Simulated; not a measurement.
# CHGeSi (quartet): PBE, revPBE, r2SCAN, PBE0, B3LYP over vertical spin and charge gaps and displaced geometries, cc-pVDZ

Aim: run CHGeSi (quartet) with these functionals over vertical spin and charge gaps and displaced geometries, and hold them against the top wave-function level at the same points.

The runs use an electronic-structure code, Gaussian basis; cc-pVDZ, all electrons in the functionals.

To be run: PBE, revPBE, r2SCAN, PBE0, B3LYP, at charge 0, quartet; charge 0, doublet; charge 0, sextet; charge 1, triplet; charge 1, quintet; displaced geometry v1; displaced geometry v2 (not every functional at every point).

27 further runs of the same task are left out: 15 that didn't finish, 12 set aside as unsound or not needed. Runs told in other sessions of the task aren't counted.

### 1 What is computed

The geometry is a PBE0/def2-TZVP stationary point (not a proven minimum). No spin-orbit coupling is included. The filled d shell of Ge may be among the frozen orbitals whatever the setting's name suggests.

4 atoms, charge 0, spin multiplicity 4.

Atoms are counted from 1 here; the program's logs count them from 0.

Bond lengths: C1–Ge2 1.904 Å, Ge2–Si3 2.327 Å, Si3–H4 1.543 Å. Angles: C1–Ge2–Si3 165.2°, Ge2–Si3–H4 77.6°.

No dispersion term is added. B3LYP takes the VWN-RPA correlation.

The geometry shown and the zero of energy belong to the point charge 0, quartet. The yardstick, UCCSD(T), and other wave-function levels (R restricted, U unrestricted, valence and pair active spaces) come from earlier runs.

### 2 PBE, charge 0, quartet

in.yaml

```yaml
crystal:
  periodic: [false, false, false]
  atoms:
    - {symbol: C, position_ang: [0.000000, -0.214501, 2.273453]}
    - {symbol: Ge, position_ang: [0.000000, 0.078542, 0.391845]}
    - {symbol: Si, position_ang: [0.000000, -0.160665, -1.922927]}
    - {symbol: H, position_ang: [0.000000, 1.372452, -1.749119]}
basis:
  gaussian: {orbitals: cc-pVDZ}
magnetization: {spin_polarized: true, initial_magnetization: 3}
hamiltonian: {xc: {name: PBE}}
output: {orbitals: {seedname: orbitals}}
```

The run is started by

```sh
$ dft run in.yaml --threads 1 --pin off --events-out ev --progress --plain --max-ram 2393MiB
```

The program printed, cut to the lines that bear on the results:

```text
Functional definition: PBE
  name "PBE"
  cite "Perdew, Burke & Ernzerhof, Phys. Rev. Lett. 77, 3865 (1996) doi:10.1103/PhysRevLett.77.3865"
  parent pbe
[...]
851 factors; their error is unknown
[...]
mean field -65427.13353873 eV, -2404.4028094445 hartree, gradient 4.5e-6 eV, S^2 3.757892; 11 other end points of the search recorded, 0 dependent functions left out
reference -65427.13356935 eV, -2404.4028105697 hartree; 28, 25 occupied and 36, 39 virtual orbitals, 851 factors
Total energy: -65427.13356935 eV, -2404.4028105697 hartree
```

It took 18 s on 1 thread of Arm Neoverse V1, shared host.

From the report: ⟨S²⟩ of the determinant 3.758 (pure quartet: 3.75).

### 3 PBE, charge 0, doublet

in.yaml: that of step 2 with these lines changed.

```diff
@@ -9,3 +9,3 @@
   gaussian: {orbitals: cc-pVDZ}
-magnetization: {spin_polarized: true, initial_magnetization: 3}
+magnetization: {spin_polarized: true, initial_magnetization: 1}
 hamiltonian: {xc: {name: PBE}}
```

The command is unchanged.

The program printed, cut to the lines that bear on the results:

```text
Functional definition: PBE
  name "PBE"
  cite "Perdew, Burke & Ernzerhof, Phys. Rev. Lett. 77, 3865 (1996) doi:10.1103/PhysRevLett.77.3865"
  parent pbe
[...]
851 factors; their error is unknown
[...]
mean field -65427.89001605 eV, -2404.4306094730 hartree, gradient 3.2e-5 eV, S^2 0.954295; 16 other end points of the search recorded, 0 dependent functions left out
reference -65427.89004536 eV, -2404.4306105503 hartree; 27, 26 occupied and 37, 38 virtual orbitals, 851 factors
Total energy: -65427.89004536 eV, -2404.4306105503 hartree
```

It took 26 s on 1 thread of Arm Neoverse V1, shared host.

From the report: ⟨S²⟩ of the determinant 0.954 (pure doublet: 0.75).

From charge 0, quartet: -73.0 kJ/mol.

### 4 PBE, charge 0, sextet

in.yaml: that of step 3 with these lines changed.

```diff
@@ -9,3 +9,3 @@
   gaussian: {orbitals: cc-pVDZ}
-magnetization: {spin_polarized: true, initial_magnetization: 1}
+magnetization: {spin_polarized: true, initial_magnetization: 5}
 hamiltonian: {xc: {name: PBE}}
```

Same command.

The program printed, cut to the lines that bear on the results:

```text
Functional definition: PBE
  name "PBE"
  cite "Perdew, Burke & Ernzerhof, Phys. Rev. Lett. 77, 3865 (1996) doi:10.1103/PhysRevLett.77.3865"
  parent pbe
[...]
851 factors; their error is unknown
[...]
mean field -65425.03626033 eV, -2404.3257358847 hartree, gradient 2.5e-5 eV, S^2 8.756078; 10 other end points of the search recorded, 0 dependent functions left out
reference -65425.03629344 eV, -2404.3257371017 hartree; 29, 24 occupied and 35, 40 virtual orbitals, 851 factors
Total energy: -65425.03629344 eV, -2404.3257371017 hartree
```

It took 14 s on 1 thread of Arm Neoverse V1, shared host.

From the report: ⟨S²⟩ of the determinant 8.756 (pure sextet: 8.75).

From charge 0, quartet: +202.4 kJ/mol.

### 5 PBE, charge 1, triplet

in.yaml: that of step 4 with these lines changed.

```diff
@@ -9,3 +9,4 @@
   gaussian: {orbitals: cc-pVDZ}
-magnetization: {spin_polarized: true, initial_magnetization: 5}
+total_charge: 1
+magnetization: {spin_polarized: true, initial_magnetization: 2}
 hamiltonian: {xc: {name: PBE}}
```

Launched as before.

The program printed, cut to the lines that bear on the results:

```text
Functional definition: PBE
  name "PBE"
  cite "Perdew, Burke & Ernzerhof, Phys. Rev. Lett. 77, 3865 (1996) doi:10.1103/PhysRevLett.77.3865"
  parent pbe
[...]
851 factors; their error is unknown
[...]
mean field -65419.25444921 eV, -2404.1132582452 hartree, gradient 6.0e-6 eV, S^2 2.396923; 9 other end points of the search recorded, 0 dependent functions left out
reference -65419.25447981 eV, -2404.1132593696 hartree; 27, 25 occupied and 37, 39 virtual orbitals, 851 factors
Total energy: -65419.25447981 eV, -2404.1132593696 hartree
```

It took 24 s on 1 thread of Arm Neoverse V1, shared host.

From the report: ⟨S²⟩ of the determinant 2.397 (pure triplet: 2.00).

From charge 0, quartet: +760.2 kJ/mol.

### 6 PBE, charge 1, quintet

in.yaml: that of step 5 with these lines changed.

```diff
@@ -10,3 +10,3 @@
 total_charge: 1
-magnetization: {spin_polarized: true, initial_magnetization: 2}
+magnetization: {spin_polarized: true, initial_magnetization: 4}
 hamiltonian: {xc: {name: PBE}}
```

The command is unchanged.

The program printed, cut to the lines that bear on the results:

```text
Functional definition: PBE
  name "PBE"
  cite "Perdew, Burke & Ernzerhof, Phys. Rev. Lett. 77, 3865 (1996) doi:10.1103/PhysRevLett.77.3865"
  parent pbe
[...]
851 factors; their error is unknown
[...]
mean field -65418.67722704 eV, -2404.0920457215 hartree, gradient 5.1e-5 eV, S^2 6.010090; 9 other end points of the search recorded, 0 dependent functions left out
reference -65418.67726081 eV, -2404.0920469626 hartree; 28, 24 occupied and 36, 40 virtual orbitals, 851 factors
Total energy: -65418.67726081 eV, -2404.0920469626 hartree
```

Run time: 12 s. Hardware: 1 thread of Arm Neoverse V1, shared host.

From the report: ⟨S²⟩ of the determinant 6.010 (pure quintet: 6.00).

From charge 0, quartet: +815.9 kJ/mol.

### 7 PBE, displaced geometry v1

in.yaml

```yaml
crystal:
  periodic: [false, false, false]
  atoms:
    - {symbol: C, position_ang: [-0.010612, -0.214676, 2.294064]}
    - {symbol: Ge, position_ang: [-0.011445, 0.062224, 0.401303]}
    - {symbol: Si, position_ang: [0.036519, -0.117673, -1.956082]}
    - {symbol: H, position_ang: [-0.066258, 1.352630, -1.752472]}
basis:
  gaussian: {orbitals: cc-pVDZ}
magnetization: {spin_polarized: true, initial_magnetization: 3}
hamiltonian: {xc: {name: PBE}}
output: {orbitals: {seedname: orbitals}}
```

Launched as before.

The program printed, cut to the lines that bear on the results:

```text
Functional definition: PBE
  name "PBE"
  cite "Perdew, Burke & Ernzerhof, Phys. Rev. Lett. 77, 3865 (1996) doi:10.1103/PhysRevLett.77.3865"
  parent pbe
[...]
851 factors; their error is unknown
[...]
mean field -65427.10221255 eV, -2404.4016582284 hartree, gradient 4.3e-6 eV, S^2 3.757767; 8 other end points of the search recorded, 0 dependent functions left out
reference -65427.10224300 eV, -2404.4016593474 hartree; 28, 25 occupied and 36, 39 virtual orbitals, 851 factors
Total energy: -65427.10224300 eV, -2404.4016593474 hartree
```

Run time: 12 s. Hardware: 1 thread of Arm Neoverse V1, shared host.

From the report: ⟨S²⟩ of the determinant 3.758 (pure quartet: 3.75).

From charge 0, quartet: +3.0 kJ/mol.

### 8 PBE, displaced geometry v2

in.yaml

```yaml
crystal:
  periodic: [false, false, false]
  atoms:
    - {symbol: C, position_ang: [0.127130, -0.213207, 2.265014]}
    - {symbol: Ge, position_ang: [-0.037744, 0.088210, 0.395000]}
    - {symbol: Si, position_ang: [0.038876, -0.183421, -1.927952]}
    - {symbol: H, position_ang: [0.121985, 1.294426, -1.735930]}
basis:
  gaussian: {orbitals: cc-pVDZ}
magnetization: {spin_polarized: true, initial_magnetization: 3}
hamiltonian: {xc: {name: PBE}}
output: {orbitals: {seedname: orbitals}}
```

Launched as before.

The program printed, cut to the lines that bear on the results:

```text
Functional definition: PBE
  name "PBE"
  cite "Perdew, Burke & Ernzerhof, Phys. Rev. Lett. 77, 3865 (1996) doi:10.1103/PhysRevLett.77.3865"
  parent pbe
[...]
851 factors; their error is unknown
[...]
mean field -65427.09319898 eV, -2404.4013269858 hartree, gradient 2.6e-6 eV, S^2 3.758025; 8 other end points of the search recorded, 0 dependent functions left out
reference -65427.09322918 eV, -2404.4013280959 hartree; 28, 25 occupied and 36, 39 virtual orbitals, 851 factors
Total energy: -65427.09322918 eV, -2404.4013280959 hartree
```

It took 11 s on 1 thread of Arm Neoverse V1, shared host.

From the report: ⟨S²⟩ of the determinant 3.758 (pure quartet: 3.75).

From charge 0, quartet: +3.9 kJ/mol.

### 9 revPBE, charge 0, quartet

in.yaml

```yaml
crystal:
  periodic: [false, false, false]
  atoms:
    - {symbol: C, position_ang: [0.000000, -0.214501, 2.273453]}
    - {symbol: Ge, position_ang: [0.000000, 0.078542, 0.391845]}
    - {symbol: Si, position_ang: [0.000000, -0.160665, -1.922927]}
    - {symbol: H, position_ang: [0.000000, 1.372452, -1.749119]}
basis:
  gaussian: {orbitals: cc-pVDZ}
magnetization: {spin_polarized: true, initial_magnetization: 3}
hamiltonian: {xc: {name: revPBE}}
```

The command is unchanged.

The program printed, cut to the lines that bear on the results:

```text
Functional definition: revPBE
  name "revPBE"
  cite "Zhang & Yang, Phys. Rev. Lett. 80, 890 (1998) doi:10.1103/PhysRevLett.80.890"
  cite "Perdew, Burke & Ernzerhof, Phys. Rev. Lett. 77, 3865 (1996) doi:10.1103/PhysRevLett.77.3865"
[...]
851 factors; their error is unknown
[...]
mean field -65435.05769681 eV, -2404.6940168826 hartree, gradient 3.6e-6 eV, S^2 3.759013; 11 other end points of the search recorded, 0 dependent functions left out
reference -65435.05773494 eV, -2404.6940182840 hartree; 28, 25 occupied and 36, 39 virtual orbitals, 851 factors
Total energy: -65435.05773494 eV, -2404.6940182840 hartree
```

It took 17 s on 1 thread of Arm Neoverse V1, shared host.

From the report: ⟨S²⟩ of the determinant 3.759 (pure quartet: 3.75).

### 10 revPBE, charge 0, sextet

in.yaml: that of step 9 with these lines changed.

```diff
@@ -9,3 +9,3 @@
   gaussian: {orbitals: cc-pVDZ}
-magnetization: {spin_polarized: true, initial_magnetization: 3}
+magnetization: {spin_polarized: true, initial_magnetization: 5}
 hamiltonian: {xc: {name: revPBE}}
```

Launched as before.

The program printed, cut to the lines that bear on the results:

```text
Functional definition: revPBE
  name "revPBE"
  cite "Zhang & Yang, Phys. Rev. Lett. 80, 890 (1998) doi:10.1103/PhysRevLett.80.890"
  cite "Perdew, Burke & Ernzerhof, Phys. Rev. Lett. 77, 3865 (1996) doi:10.1103/PhysRevLett.77.3865"
[...]
851 factors; their error is unknown
[...]
mean field -65432.97523756 eV, -2404.6174879168 hartree, gradient 2.9e-5 eV, S^2 8.756892; 10 other end points of the search recorded, 0 dependent functions left out
reference -65432.97527880 eV, -2404.6174894321 hartree; 29, 24 occupied and 35, 40 virtual orbitals, 851 factors
Total energy: -65432.97527880 eV, -2404.6174894321 hartree
```

Run time: 14 s. Hardware: 1 thread of Arm Neoverse V1, shared host.

From the report: ⟨S²⟩ of the determinant 8.757 (pure sextet: 8.75).

From charge 0, quartet: +200.9 kJ/mol.

### 11 revPBE, displaced geometry v2

in.yaml

```yaml
crystal:
  periodic: [false, false, false]
  atoms:
    - {symbol: C, position_ang: [0.127130, -0.213207, 2.265014]}
    - {symbol: Ge, position_ang: [-0.037744, 0.088210, 0.395000]}
    - {symbol: Si, position_ang: [0.038876, -0.183421, -1.927952]}
    - {symbol: H, position_ang: [0.121985, 1.294426, -1.735930]}
basis:
  gaussian: {orbitals: cc-pVDZ}
magnetization: {spin_polarized: true, initial_magnetization: 3}
hamiltonian: {xc: {name: revPBE}}
```

Launched as before.

The program printed, cut to the lines that bear on the results:

```text
Functional definition: revPBE
  name "revPBE"
  cite "Zhang & Yang, Phys. Rev. Lett. 80, 890 (1998) doi:10.1103/PhysRevLett.80.890"
  cite "Perdew, Burke & Ernzerhof, Phys. Rev. Lett. 77, 3865 (1996) doi:10.1103/PhysRevLett.77.3865"
[...]
851 factors; their error is unknown
[...]
mean field -65435.01536371 eV, -2404.6924611699 hartree, gradient 5.3e-6 eV, S^2 3.759122; 8 other end points of the search recorded, 0 dependent functions left out
reference -65435.01540134 eV, -2404.6924625527 hartree; 28, 25 occupied and 36, 39 virtual orbitals, 851 factors
Total energy: -65435.01540134 eV, -2404.6924625527 hartree
```

Run time: 9.5 s. Hardware: 1 thread of Arm Neoverse V1, shared host.

From the report: ⟨S²⟩ of the determinant 3.759 (pure quartet: 3.75).

From charge 0, quartet: +4.1 kJ/mol.

### 12 r2SCAN, charge 0, quartet

in.yaml

```yaml
crystal:
  periodic: [false, false, false]
  atoms:
    - {symbol: C, position_ang: [0.000000, -0.214501, 2.273453]}
    - {symbol: Ge, position_ang: [0.000000, 0.078542, 0.391845]}
    - {symbol: Si, position_ang: [0.000000, -0.160665, -1.922927]}
    - {symbol: H, position_ang: [0.000000, 1.372452, -1.749119]}
basis:
  gaussian: {orbitals: cc-pVDZ}
magnetization: {spin_polarized: true, initial_magnetization: 3}
hamiltonian: {xc: {name: r2SCAN}}
```

Same command.

The program printed, cut to the lines that bear on the results:

```text
Functional definition: r2SCAN
  name "r2SCAN"
  cite "Furness, Kaplan, Ning, Perdew & Sun, J. Phys. Chem. Lett. 11, 8208 (2020) doi:10.1021/acs.jpclett.0c02405"
  cite "Furness, Kaplan, Ning, Perdew & Sun, J. Phys. Chem. Lett. 11, 9248 (2020) doi:10.1021/acs.jpclett.0c03077"
  parent r2scan
[...]
851 factors; their error is unknown
[...]
mean field -65439.29383619 eV, -2404.8496921337 hartree, gradient 8.3e-6 eV, S^2 3.767227; 6 other end points of the search recorded, 0 dependent functions left out
reference -65439.29384622 eV, -2404.8496925021 hartree; 28, 25 occupied and 36, 39 virtual orbitals, 851 factors
Total energy: -65439.29384622 eV, -2404.8496925021 hartree
```

Run time: 37 s. Hardware: 1 thread of Arm Neoverse V1, shared host.

From the report: ⟨S²⟩ of the determinant 3.767 (pure quartet: 3.75).

### 13 r2SCAN, charge 0, doublet

in.yaml: that of step 12 with these lines changed.

```diff
@@ -9,3 +9,4 @@
   gaussian: {orbitals: cc-pVDZ}
-magnetization: {spin_polarized: true, initial_magnetization: 3}
+magnetization: {spin_polarized: true, initial_magnetization: 1}
 hamiltonian: {xc: {name: r2SCAN}}
+output: {forces: true}
```

Launched as before.

The program printed:

```text
Functional definition: r2SCAN
  name "r2SCAN"
  cite "Furness, Kaplan, Ning, Perdew & Sun, J. Phys. Chem. Lett. 11, 8208 (2020) doi:10.1021/acs.jpclett.0c02405"
  cite "Furness, Kaplan, Ning, Perdew & Sun, J. Phys. Chem. Lett. 11, 9248 (2020) doi:10.1021/acs.jpclett.0c03077"
  parent r2scan
  parameter k0 = 0.174
  parameter k1 = 0.065
  parameter a1 = 4.9479
  exchange = r2scan_x(k0 = k0, k1 = k1, a1 = a1)
  correlation = r2scan_c
851 factors; their error is unknown
mean field evaluation 1: about -65430.5332 eV, gradient 3.6e1 eV
mean field evaluation 2: about -65330.5987 eV, gradient 8.6e1 eV
mean field evaluation 4: about -65434.1524 eV, gradient 2.4e1 eV
mean field evaluation 8: about -65439.8701 eV, gradient 5.1e-1 eV
mean field evaluation 16: about -65439.9141 eV, gradient 9.0e-4 eV
mean field evaluation 32: about -65438.8336 eV, gradient 1.5e-3 eV
mean field evaluation 64: about -65438.9057 eV, gradient 3.7e-1 eV
mean field evaluation 96: about -65438.7883 eV, gradient 8.8e-1 eV
mean field -65439.91407097 eV, -2404.8724853412 hartree, gradient 3.3e-5 eV, S^2 1.176514; 11 other end points of the search recorded, 0 dependent functions left out
the calculation of the forces begins
reference -65439.91408062 eV, -2404.8724856958 hartree; 27, 26 occupied and 37, 38 virtual orbitals, 851 factors
Total energy: -65439.91408062 eV, -2404.8724856958 hartree
Atom 0 at     0.000000    -0.214501     2.273453 Å, force     0.000000     0.114853    -0.775863 eV/Å
Atom 1 at     0.000000     0.078542     0.391845 Å, force    -0.000000    -0.176171     0.539439 eV/Å
Atom 2 at     0.000000    -0.160665    -1.922927 Å, force     0.000000    -0.115930     0.279362 eV/Å
Atom 3 at     0.000000     1.372452    -1.749119 Å, force     0.000000     0.177247    -0.042938 eV/Å
Dipole moment:     0.000000     0.133532    -0.459710 e Å
```

It took 74 s on 1 thread of Arm Neoverse V1, shared host.

From the report: ⟨S²⟩ of the determinant 1.177 (pure doublet: 0.75).

From charge 0, quartet: -59.8 kJ/mol.

### 14 r2SCAN, charge 0, sextet

in.yaml: that of step 13 with these lines changed.

```diff
@@ -9,3 +9,3 @@
   gaussian: {orbitals: cc-pVDZ}
-magnetization: {spin_polarized: true, initial_magnetization: 1}
+magnetization: {spin_polarized: true, initial_magnetization: 5}
 hamiltonian: {xc: {name: r2SCAN}}
```

The command is unchanged.

The program printed:

```text
Functional definition: r2SCAN
  name "r2SCAN"
  cite "Furness, Kaplan, Ning, Perdew & Sun, J. Phys. Chem. Lett. 11, 8208 (2020) doi:10.1021/acs.jpclett.0c02405"
  cite "Furness, Kaplan, Ning, Perdew & Sun, J. Phys. Chem. Lett. 11, 9248 (2020) doi:10.1021/acs.jpclett.0c03077"
  parent r2scan
  parameter k0 = 0.174
  parameter k1 = 0.065
  parameter a1 = 4.9479
  exchange = r2scan_x(k0 = k0, k1 = k1, a1 = a1)
  correlation = r2scan_c
851 factors; their error is unknown
mean field evaluation 1: about -65435.1600 eV, gradient 1.7e1 eV
mean field evaluation 2: about -65417.4366 eV, gradient 4.5e1 eV
mean field evaluation 4: about -65436.7157 eV, gradient 8.0e0 eV
mean field evaluation 8: about -65437.4281 eV, gradient 1.5e-1 eV
mean field evaluation 16: about -65437.4181 eV, gradient 1.4e-3 eV
mean field evaluation 32: about -65436.6278 eV, gradient 4.5e-2 eV
mean field -65437.41812613 eV, -2404.7807610603 hartree, gradient 1.3e-5 eV, S^2 8.762196; 5 other end points of the search recorded, 0 dependent functions left out
the calculation of the forces begins
reference -65437.41813659 eV, -2404.7807614446 hartree; 29, 24 occupied and 35, 40 virtual orbitals, 851 factors
Total energy: -65437.41813659 eV, -2404.7807614446 hartree
Atom 0 at     0.000000    -0.214501     2.273453 Å, force     0.000000    -1.195236     1.882847 eV/Å
Atom 1 at     0.000000     0.078542     0.391845 Å, force    -0.000000     1.919725    -0.960977 eV/Å
Atom 2 at     0.000000    -0.160665    -1.922927 Å, force     0.000000    -0.698310    -0.761902 eV/Å
Atom 3 at     0.000000     1.372452    -1.749119 Å, force     0.000000    -0.026180    -0.159968 eV/Å
Dipole moment:     0.000000    -0.017698    -0.000582 e Å
```

Run time: 26 s. Hardware: 1 thread of Arm Neoverse V1, shared host.

From the report: ⟨S²⟩ of the determinant 8.762 (pure sextet: 8.75).

From charge 0, quartet: +181.0 kJ/mol.

### 15 r2SCAN, charge 1, triplet

in.yaml: that of step 14 with these lines changed.

```diff
@@ -9,4 +9,4 @@
   gaussian: {orbitals: cc-pVDZ}
-magnetization: {spin_polarized: true, initial_magnetization: 5}
+total_charge: 1
+magnetization: {spin_polarized: true, initial_magnetization: 2}
 hamiltonian: {xc: {name: r2SCAN}}
-output: {forces: true}
```

The command is unchanged.

The program printed, cut to the lines that bear on the results:

```text
Functional definition: r2SCAN
  name "r2SCAN"
  cite "Furness, Kaplan, Ning, Perdew & Sun, J. Phys. Chem. Lett. 11, 8208 (2020) doi:10.1021/acs.jpclett.0c02405"
  cite "Furness, Kaplan, Ning, Perdew & Sun, J. Phys. Chem. Lett. 11, 9248 (2020) doi:10.1021/acs.jpclett.0c03077"
  parent r2scan
[...]
851 factors; their error is unknown
[...]
mean field -65431.39826684 eV, -2404.5595353117 hartree, gradient 1.1e-5 eV, S^2 2.625850; 13 other end points of the search recorded, 0 dependent functions left out
reference -65431.39827712 eV, -2404.5595356894 hartree; 27, 25 occupied and 37, 39 virtual orbitals, 851 factors
Total energy: -65431.39827712 eV, -2404.5595356894 hartree
```

It took 82 s on 1 thread of Arm Neoverse V1, shared host.

From the report: ⟨S²⟩ of the determinant 2.626 (pure triplet: 2.00). The determinant of r2SCAN (⟨S²⟩ 2.63) is far from a pure spin state, so its energy mixes those of several spin states; that is harmless only where they are near-degenerate.

From charge 0, quartet: +761.8 kJ/mol.

[end of part 1 of 3]
